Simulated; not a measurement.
# C: normal modes, part 2 of 3

This session takes C and sets out to relax the cell and get the zone-centre phonons.

DFT PBEsol, scalar-relativistic, plane waves, PAW.

## (3) A loose first relaxation

input.yaml

```yaml
crystal:
  lattice:
    - [1.2299994602, 0.7101405194, 17.83333]
    - [-1.2299994602, 0.7101405194, 17.83333]
    - [0.0, -1.4202810389, 17.83333]
  atoms:
    - { symbol: C, position: [0.239, 0.239, 0.239] }
    - { symbol: C, position: [0.761, 0.761, 0.761] }
    - { symbol: C, position: [0.094, 0.094, 0.094] }
    - { symbol: C, position: [0.906, 0.906, 0.906] }
    - { symbol: C, position: [0.031, 0.031, 0.031] }
    - { symbol: C, position: [0.969, 0.969, 0.969] }
    - { symbol: C, position: [0.365, 0.365, 0.365] }
    - { symbol: C, position: [0.635, 0.635, 0.635] }
basis:
  ecutwfc: 420
kpoints:
  mp_grid: { grid: [12, 12, 12] }
hamiltonian:
  xc: pbesol
scf:
  occupations: { method: gaussian, width: 0.1 }
output:
  forces: true
  stress: true
  eigenvalues: true
relax:
  adjacent_minimum: "off"
  f_tol: 0.05
  max_steps: 80
  cell: { stress_tol: 0.5 }
```

Command:

```console
> dft run input.yaml --threads 2 --pin off --max-ram 5120MiB --backend cpu --events-out ev --progress --plain --runs-dir out
```

The log of the run:

```text
Warning: RAYON_NUM_THREADS=2 ignored (pool sized by the plan → 2); use --threads N
basis.fft_grid_basis auto: the FFT boxes are laid along the combinations [[1, 0, -1], [0, 1, -1], [0, 0, 1]] of the cell's own vectors, 2.460, 2.460 and 17.890 Å long. The dense box has 18×18×120 points. Along the cell's own vectors, as sized, it would have 120×120×120, 44.44 times as many. Of the 12 symmetry operations that the crystal satisfies within crystal.symmetry.tolerance (time reversal apart; of a slab, those that keep its plane) the dense box along the cell's own vectors carries 12, and the one as laid loses 8 of those. basis.fft_grid_basis: typed keeps the cell's own vectors: state it where this run's energies or levels are differenced outside the engine with another run's, or held beside a run that keeps those vectors.
Engine: dft, aarch64-unknown-linux-gnu
Pseudopotentials: kind: paw
Pseudopotential: C, paw, valence charge 4, recommended cutoff 420 eV (normal), C.paw
Functional definition: PBEsol
  exchange = pbesol_x
  correlation = pbesol_c
Crystal: 8 atoms, lattice volume = 93.462 Å³
Basis set: ecut = 420 eV, 1769 PW (Γ), FFT grids on a1−a3, a2−a3, a3, exchange–correlation on 36×36×240 points (8 copies of the dense FFT grid, shifted against one another)
Bands: 24, of which v1, the nominal top of the filled ones, is band 16 counted from 1 (15 counted from 0)
Symmetry: 12 space group operations
Space group: R-3m (ITA 166), of the structure as read, at distance tolerance 4.5e-5 Å
k-points: 189 of 1728
Non-local potential: C, projectors of the file, l = 0: 2, l = 1: 2, l = 2: 1
PAW form: soft (Blöchl's): semilocal exchange-correlation on the pseudo side does not see the compensation charge
PAW frozen core: C, regenerated for the run's functional, and the local potential with it (the file was generated under x = pbe(κ = 0.804, μ = 0.2195149727645171), c = pbe(β = 0.06672455060314922))
PAW one-centre angular grid: C, 110 points (default); XC on 64 Gauss nodes
Initial density: superposition of atomic densities (neutral atoms: chi_scale 0, normalization atom), corrected by the library's trained network
Initial wavefunctions: pseudopotential atomic-orbital guess
Functional: x = pbesol(κ = 0.804, μ = 0.12345679012345678), c = pbesol(β = 0.046)
SCF iter   1: F=—  HF=-1973.463651 eV  |F-HF|=—  |Δ(HF+E_count)|=         —  Δρ=3.30e-3  dr2=9.29e-3  ethr=1.77e-3  ⟨swp⟩=6.9  Hψ=23830  notcnv=0  defer=14
preconditioner: auto → LDOS  [metal: Δε(μ)=0.051 eV  Ē_g=15.427 eV  σ=0.100 eV  W_gap=0.28  n_scr=12 (ndim 8)  ℏωp=21.7 eV  f_vac=0.252  D(μ)=0.59/eV (n_scr^D=6)  β→1.0]
SCF iter   2: F=—  HF=-1973.467737 eV  |F-HF|=—  |Δ(HF+E_count)|=   4.09e-3  Δρ=1.56e-3  dr2=3.95e-3  ethr=2.90e-5  ⟨swp⟩=2.0  Hψ=9495  notcnv=0  defer=278
SCF iter   3: F=—  HF=-1973.466761 eV  |F-HF|=—  |Δ(HF+E_count)|=   9.76e-4  Δρ=6.95e-4  dr2=6.65e-4  ethr=1.23e-5  ⟨swp⟩=2.1  Hψ=6832  notcnv=0  defer=278
SCF iter   4: F=—  HF=-1973.466632 eV  |F-HF|=—  |Δ(HF+E_count)|=   1.30e-4  Δρ=1.15e-4  dr2=2.68e-5  ethr=2.08e-6  ⟨swp⟩=2.4  Hψ=6598  notcnv=0  defer=278
SCF iter   5: F=—  HF=-1973.466661 eV  |F-HF|=—  |Δ(HF+E_count)|=   2.90e-5  Δρ=5.32e-5  dr2=3.25e-6  ethr=8.38e-8  ⟨swp⟩=2.2  Hψ=6357  notcnv=0  defer=269
SCF iter   6: F=-1973.466660 eV  HF=-1973.466660 eV  |F-HF|=1.43e-7  |Δ(HF+E_count)|=   8.44e-7  Δρ=7.62e-6  dr2=6.60e-8  ethr=3.13e-10  ⟨swp⟩=11.0  Hψ=27974  notcnv=0
SCF 1 converged in 6 iterations: F = -1973.466660 eV  dr2 = 6.60e-8
relax step   1: F+E_penalty+E_count = -1973.46665982 eV  Δ(F+E_penalty+E_count) = +0.000e0 eV  max|allowed force component| = 6.022e-1 eV/Å  Δτ_max = 0.0000 Å  P = -0.120 GPa  Ω = 93.462 Å³  (6 SCF iters, dr2 threshold 1.00e-7 eV, accepted)
Crystal: 8 atoms, lattice volume = 95.114 Å³
Basis set: ecut = 420 eV, 1783 PW (Γ), FFT grids on a1−a3, a2−a3, a3, exchange–correlation on 36×36×240 points (8 copies of the dense FFT grid, shifted against one another)
Initial density: handed on by an earlier stage of this run
Initial wavefunctions: those handed on with the density
SCF iter   1: F=—  HF=-1973.947466 eV  |F-HF|=—  |Δ(HF+E_count)|=         —  Δρ=4.25e-2  dr2=1.48e0  ethr=3.10e-3  ⟨swp⟩=9.0  Hψ=24618  notcnv=0  defer=8
preconditioner: auto → LDOS  [metal: Δε(μ)=0.053 eV  Ē_g=15.361 eV  σ=0.100 eV  W_gap=0.29  n_scr=12 (ndim 8)  ℏωp=21.5 eV  f_vac=0.245  D(μ)=0.66/eV (n_scr^D=6)  β→1.0]
SCF iter   2: F=—  HF=-1973.918020 eV  |F-HF|=—  |Δ(HF+E_count)|=   2.94e-2  Δρ=2.35e-2  dr2=1.62e0  ethr=3.10e-3  ⟨swp⟩=3.2  Hψ=10213  notcnv=0  defer=671
preconditioner: auto → none  [insulator: Δε(μ)=0.302 eV  Ē_g=15.431 eV  σ=0.100 eV  W_gap=0.97  n_scr=12 (ndim 8)  ℏωp=21.5 eV  f_vac=0.234  D(μ)=0.05/eV (n_scr^D=0)  ε∞_Penn≈2.9  β→0.5]
SCF iter   3: F=—  HF=-1973.521361 eV  |F-HF|=—  |Δ(HF+E_count)|=   3.97e-1  Δρ=6.67e-3  dr2=1.55e-1  ethr=3.10e-3  ⟨swp⟩=2.9  Hψ=8821  notcnv=0  defer=661
SCF iter   4: F=—  HF=-1973.503338 eV  |F-HF|=—  |Δ(HF+E_count)|=   1.80e-2  Δρ=4.54e-3  dr2=6.94e-2  ethr=4.84e-4  ⟨swp⟩=2.1  Hψ=6858  notcnv=0  defer=659
SCF iter   5: F=—  HF=-1973.495549 eV  |F-HF|=—  |Δ(HF+E_count)|=   7.79e-3  Δρ=2.25e-3  dr2=7.23e-3  ethr=2.17e-4  ⟨swp⟩=1.2  Hψ=4213  notcnv=0  defer=658
SCF iter   6: F=—  HF=-1973.495651 eV  |F-HF|=—  |Δ(HF+E_count)|=   1.02e-4  Δρ=7.33e-4  dr2=3.89e-4  ethr=2.26e-5  ⟨swp⟩=1.7  Hψ=4395  notcnv=0  defer=659
SCF iter   7: F=—  HF=-1973.495737 eV  |F-HF|=—  |Δ(HF+E_count)|=   8.66e-5  Δρ=3.14e-4  dr2=4.91e-4  ethr=1.22e-6  ⟨swp⟩=2.2  Hψ=6113  notcnv=0  defer=658
SCF iter   8: F=—  HF=-1973.495720 eV  |F-HF|=—  |Δ(HF+E_count)|=   1.78e-5  Δρ=1.07e-4  dr2=5.93e-5  ethr=1.22e-6  ⟨swp⟩=1.0  Hψ=4945  notcnv=0  defer=656
SCF iter   9: F=—  HF=-1973.495717 eV  |F-HF|=—  |Δ(HF+E_count)|=   2.97e-6  Δρ=3.47e-5  dr2=8.07e-6  ethr=1.85e-7  ⟨swp⟩=1.0  Hψ=4394  notcnv=0  defer=656
SCF iter  10: F=-1973.495716 eV  HF=-1973.495716 eV  |F-HF|=2.55e-7  |Δ(HF+E_count)|=   3.25e-7  Δρ=1.07e-5  dr2=3.09e-7  ethr=2.50e-9  ⟨swp⟩=14.7  Hψ=28030  notcnv=0
SCF 2 converged in 10 iterations: F = -1973.495716 eV  dr2 = 3.09e-7
relax step   2: F+E_penalty+E_count = -1973.49571614 eV  Δ(F+E_penalty+E_count) = -2.906e-2 eV  max|allowed force component| = 1.698e-1 eV/Å  Δτ_max = 0.1960 Å  P = -0.365 GPa  Ω = 95.114 Å³  energy of the carried Pulay correction = -4.245e-3 eV  (10 SCF iters, dr2 threshold 8.00e-7 eV, accepted)
Crystal: 8 atoms, lattice volume = 94.779 Å³
iter 1 solved again at ethr=5.76e-4 eV; its pass at ethr=3.10e-3 eV (dr2=1.84e-1 eV) is discarded
SCF iter   1: F=—  HF=-1973.556458 eV  |F-HF|=—  |Δ(HF+E_count)|=         —  Δρ=1.55e-2  dr2=1.87e-1  ethr=5.76e-4  ⟨swp⟩=1.1  Hψ=27266  notcnv=0
preconditioner: auto → LDOS  [metal: Δε(μ)=0.012 eV  Ē_g=15.382 eV  σ=0.100 eV  W_gap=0.07  n_scr=12 (ndim 8)  ℏωp=21.6 eV  f_vac=0.235  D(μ)=0.64/eV (n_scr^D=6)  β→1.0]
SCF iter   2: F=—  HF=-1973.562839 eV  |F-HF|=—  |Δ(HF+E_count)|=   6.38e-3  Δρ=8.73e-3  dr2=2.31e-1  ethr=5.76e-4  ⟨swp⟩=3.4  Hψ=11329  notcnv=0  defer=40
SCF iter   3: F=—  HF=-1973.499683 eV  |F-HF|=—  |Δ(HF+E_count)|=   6.32e-2  Δρ=1.16e-3  dr2=1.17e-3  ethr=5.76e-4  ⟨swp⟩=2.6  Hψ=7778  notcnv=0  defer=131
SCF iter   4: F=—  HF=-1973.499553 eV  |F-HF|=—  |Δ(HF+E_count)|=   1.30e-4  Δρ=4.42e-4  dr2=1.90e-4  ethr=3.66e-6  ⟨swp⟩=2.2  Hψ=7783  notcnv=0  defer=131
SCF iter   5: F=—  HF=-1973.499582 eV  |F-HF|=—  |Δ(HF+E_count)|=   2.89e-5  Δρ=1.10e-4  dr2=1.48e-5  ethr=5.94e-7  ⟨swp⟩=2.1  Hψ=6834  notcnv=0  defer=159
SCF iter   6: F=—  HF=-1973.499581 eV  |F-HF|=—  |Δ(HF+E_count)|=   4.53e-7  Δρ=3.57e-5  dr2=1.17e-6  ethr=4.63e-8  ⟨swp⟩=2.4  Hψ=6845  notcnv=0  defer=159
SCF iter   7: F=-1973.499581 eV  HF=-1973.499581 eV  |F-HF|=3.65e-8  |Δ(HF+E_count)|=   2.11e-7  Δρ=6.91e-6  dr2=1.96e-8  ethr=2.50e-9  ⟨swp⟩=12.0  Hψ=24187  notcnv=0
SCF 3 converged in 7 iterations: F = -1973.499581 eV  dr2 = 1.96e-8
relax step   3: F+E_penalty+E_count = -1973.49958127 eV  Δ(F+E_penalty+E_count) = -3.865e-3 eV  max|allowed force component| = 1.461e-2 eV/Å  Δτ_max = 0.0701 Å  P = -0.143 GPa  Ω = 94.779 Å³  energy of the carried Pulay correction = -3.391e-3 eV  (7 SCF iters, dr2 threshold 8.00e-7 eV, accepted)
Basis set: ecut = 420 eV, 1783 PW (Γ), FFT grids on a1−a3, a2−a3, a3, exchange–correlation on 36×36×250 points (8 copies of the dense FFT grid, shifted against one another)
Initial wavefunctions: pseudopotential atomic-orbital guess (no wavefunctions were taken with the density)
iter 1 solved again at ethr=1.13e-7 eV; its pass at ethr=3.10e-3 eV (dr2=3.60e-5 eV) is discarded
SCF iter   1: F=—  HF=-1973.504081 eV  |F-HF|=—  |Δ(HF+E_count)|=         —  Δρ=9.96e-5  dr2=1.35e-6  ethr=1.13e-7  ⟨swp⟩=3.6  Hψ=37269  notcnv=0
preconditioner: auto → LDOS  [metal: Δε(μ)=0.009 eV  Ē_g=15.369 eV  σ=0.100 eV  W_gap=0.05  n_scr=12 (ndim 8)  ℏωp=21.6 eV  f_vac=0.232  D(μ)=0.64/eV (n_scr^D=6)  β→1.0]
SCF iter   2: F=—  HF=-1973.504062 eV  |F-HF|=—  |Δ(HF+E_count)|=   1.91e-5  Δρ=9.84e-6  dr2=7.13e-8  ethr=4.20e-9  ⟨swp⟩=2.1  Hψ=7506  notcnv=0
SCF iter   3: F=—  HF=-1973.504062 eV  |F-HF|=—  |Δ(HF+E_count)|=   1.87e-8  Δρ=3.20e-6  dr2=1.38e-8  ethr=2.50e-11  ⟨swp⟩=10.3  Hψ=24441  notcnv=0
SCF iter   4: F=-1973.504062 eV  HF=-1973.504062 eV  |F-HF|=2.06e-9  |Δ(HF+E_count)|=   7.14e-9  Δρ=1.55e-6  dr2=2.39e-9  ethr=2.50e-11  ⟨swp⟩=6.1  Hψ=17666  notcnv=0
SCF 4 converged in 4 iterations: F = -1973.504062 eV  dr2 = 2.39e-9
relax step   4: F+E_penalty+E_count = -1973.50406187 eV  Δ(F+E_penalty+E_count) = -4.481e-3 eV  max|allowed force component| = 1.457e-2 eV/Å  Δτ_max = 0.0000 Å  P = -0.072 GPa  Ω = 94.779 Å³  stress off target by 1.64e-1 GPa  SCF on the basis re-selected at this cell (its energy is not comparable with the rows above)  (4 SCF iters)
basis re-selected at this cell: Δ(F+E_penalty+E_count) = -4.481e-3 eV, ΔP = +0.071 GPa vs the last step (what re-selecting the basis moved, of the pressure what is left beyond the Pulay correction that the steps carried, after the strain that the cell walked since its last selection, with what the two solves' SCF thresholds leave and, on support functions, any second-order correction that the steps lacked; it is no measure of the basis error at this ecutwfc). The dense FFT grid was sized anew with the basis: this SCF ran on 18×18×125 points, the steps before it on 18×18×120, so part of this shift can come from that change (see relax.cell in the input reference). This SCF's stress stands 1.64e-1 GPa from its target on what of the cell is left free (relax.cell.stress_tol is 5.00e-1 GPa) and its largest allowed force component is 1.46e-2 eV/Å (relax.f_tol is 5.00e-2 eV/Å): within both
SCF converged after 4 iterations
Free energy (F): -1973.504062 eV
Harris-Foulkes:  -1973.504062 eV  (|F-HF|=2.06e-9)
Internal energy: -1973.500862 eV  (E = F + TS)
E sigma→0 (E₀):  -1973.502462 eV
Entropy (-TS):   -0.003199 eV (-0.400 meV/atom)
Fermi energy:    4.053402 eV
--- Per-component energies (eV) ---
  E_band       = -162.848059
  E_kinetic    = 726.400704
  E_local      = -4348.650037  (includes V_loc(G=0)·N_el)
  E_nonlocal   = 219.309862
  E_hartree    = 1884.373187
  E_xc         = -380.643898
  E_vxc        = -473.058281  (∫ρ·V_xc dr)
  E_paw        = -763.834201  (= ΣΔE_a)
  E_vpaw       = -55.597290  (= ΣTr[D̂ρ^β])
  E_aug_tail   = 0.000065  (compensation charges beyond the density's cutoff)
  E_ewald      = 689.374652
  E_core_change = 0.168804  (= ΣΔE_core)
  E_smearing   = -0.003199  (= −TS)
  E_closure    = -0.000000  (closes the sum)
  Σ components = -1973.504062   (vs F -1973.504062, Δ=0.00e0)
--- Forces (eV/Å), atoms counted from 1 ---
  atom   1  C      0.00000000     0.00000000    -0.01283301
  atom   2  C      0.00000000    -0.00000000     0.01283301
  atom   3  C      0.00000000     0.00000000    -0.00484768
  atom   4  C      0.00000000    -0.00000000     0.00484768
  atom   5  C      0.00000000     0.00000000    -0.01456853
  atom   6  C      0.00000000    -0.00000000     0.01456853
  atom   7  C      0.00000000    -0.00000000     0.00988913
  atom   8  C      0.00000000     0.00000000    -0.00988913
  max |Σ_I F_I| component: 3.70e-17 eV/Å
--- Stress (GPa, compression-positive) ---
       -0.164310      -0.000000       0.000000
       -0.000000      -0.164310      -0.000000
        0.000000      -0.000000       0.112448
  P = ⅓ Tr σ = -0.0721 GPa (-0.721 kbar)
--- Band table (eV; the first three rows and the last of 189) ---
  k-point 0: bands = ["-15.5555", "-15.5158", "-15.4415", "-15.3934", "-4.2273", "-3.9116", "-3.3898", "-3.0094", "1.0619", "1.0619", "1.0623", "1.0623", "1.0708", "1.0708", "1.0747", "1.0747", "7.2694", "8.4881", "8.5200", "10.9388", "11.6155", "12.4093", "12.4093", "12.4125"]
  k-point 1: bands = ["-15.3899", "-15.3507", "-15.2771", "-15.2295", "-4.0258", "-3.7120", "-3.1936", "-2.8161", "0.4060", "0.4075", "0.4181", "0.4248", "0.7160", "0.7167", "0.7264", "0.7323", "7.4905", "8.6559", "8.7699", "11.1209", "11.7993", "12.4618", "12.4878", "12.4993"]
  k-point 2: bands = ["-14.8947", "-14.8568", "-14.7856", "-14.7396", "-3.4256", "-3.1183", "-2.6106", "-2.2422", "-1.2460", "-1.2406", "-1.2241", "-1.2128", "-0.0917", "-0.0894", "-0.0779", "-0.0703", "8.1533", "9.2290", "9.4481", "11.6497", "12.2298", "12.3876", "12.4663", "12.4821"]
  k-point 188: bands = ["-15.5555", "-15.5158", "-15.4415", "-15.3934", "-4.2271", "-3.9123", "-3.3884", "-3.0096", "1.0616", "1.0616", "1.0620", "1.0620", "1.0708", "1.0708", "1.0745", "1.0745", "7.3746", "7.8977", "9.4763", "9.9859", "12.3495", "12.4088", "12.4088", "12.4117"]
--- Relaxed structure (3 steps of the walk, 3 accepted, 1 SCFs on fresh bases) ---
  F+E_penalty+E_count = -1973.50406187 eV   max|allowed force component| = 1.457e-2 eV/Å   (the final SCF, on the basis selected at the relaxed cell)
  cell:  # Å, volume = 94.7789 Å³
    - [1.2296952978735634, 0.7099649112316099, 18.09364910755428]
    - [-1.2296952978735634, 0.7099649112316099, 18.09364910755428]
    - [-1.3471027934581586e-32, -1.4199298225139476, 18.09364910755229]
  atoms:
    - { symbol: C, position: [0.23565186830320672, 0.23565186830320672, 0.23565186830320678] }
    - { symbol: C, position: [0.7643481316967932, 0.7643481316967932, 0.7643481316967934] }
    - { symbol: C, position: [0.09768128053256064, 0.09768128053256064, 0.09768128053256066] }
    - { symbol: C, position: [0.9023187194674394, 0.9023187194674394, 0.9023187194674396] }
    - { symbol: C, position: [0.03315154922223495, 0.03315154922223495, 0.033151549222234955] }
    - { symbol: C, position: [0.966848450777765, 0.966848450777765, 0.9668484507777652] }
    - { symbol: C, position: [0.3664656142099361, 0.3664656142099361, 0.36646561420993606] }
    - { symbol: C, position: [0.6335343857900639, 0.6335343857900639, 0.633534385790064] }
```

It took 62 s on 2 threads of Arm Neoverse V1, shared host; peak memory 0.6 GiB.

Step by step:

| step | E - E(step 1) (eV/cell) | largest force component (eV/Å) | pressure (GPa) | volume (Å³) |
| --- | --- | --- | --- | --- |
| 1 | 0.0000 | 0.6022 | -0.12 | 93.46 |
| 2 | -0.0291 | 0.1698 | -0.36 | 95.11 |
| 3 | -0.0329 | 0.0146 | -0.14 | 94.78 |
| 4 | -0.0374 | 0.0146 | -0.07 | 94.78 |

Step 1 is the start. Step 4 repeats the geometry before it on a plane-wave basis chosen anew for that cell, so its energy need not be comparable with the rows above.

Lengths and angles in the start's conventional setting:

|  | before | after | change |
| --- | --- | --- | --- |
| a (Å) | 2.460 | 2.459 | 0.0 % |
| b (Å) | 2.460 | 2.459 | 0.0 % |
| c (Å) | 53.500 | 54.281 | +1.5 % |
| volume (Å³/atom) | 11.68 | 11.85 | +1.4 % |
| shortest distance (Å) | 1.420 | 1.420 | 0.0 % |
| space group (0.01 Å) | R-3m | R-3m | same |

Forces and stress were held to the start's 12 operations: a distortion of lower symmetry was not tested.

(Part 2 of 3 ends here.)
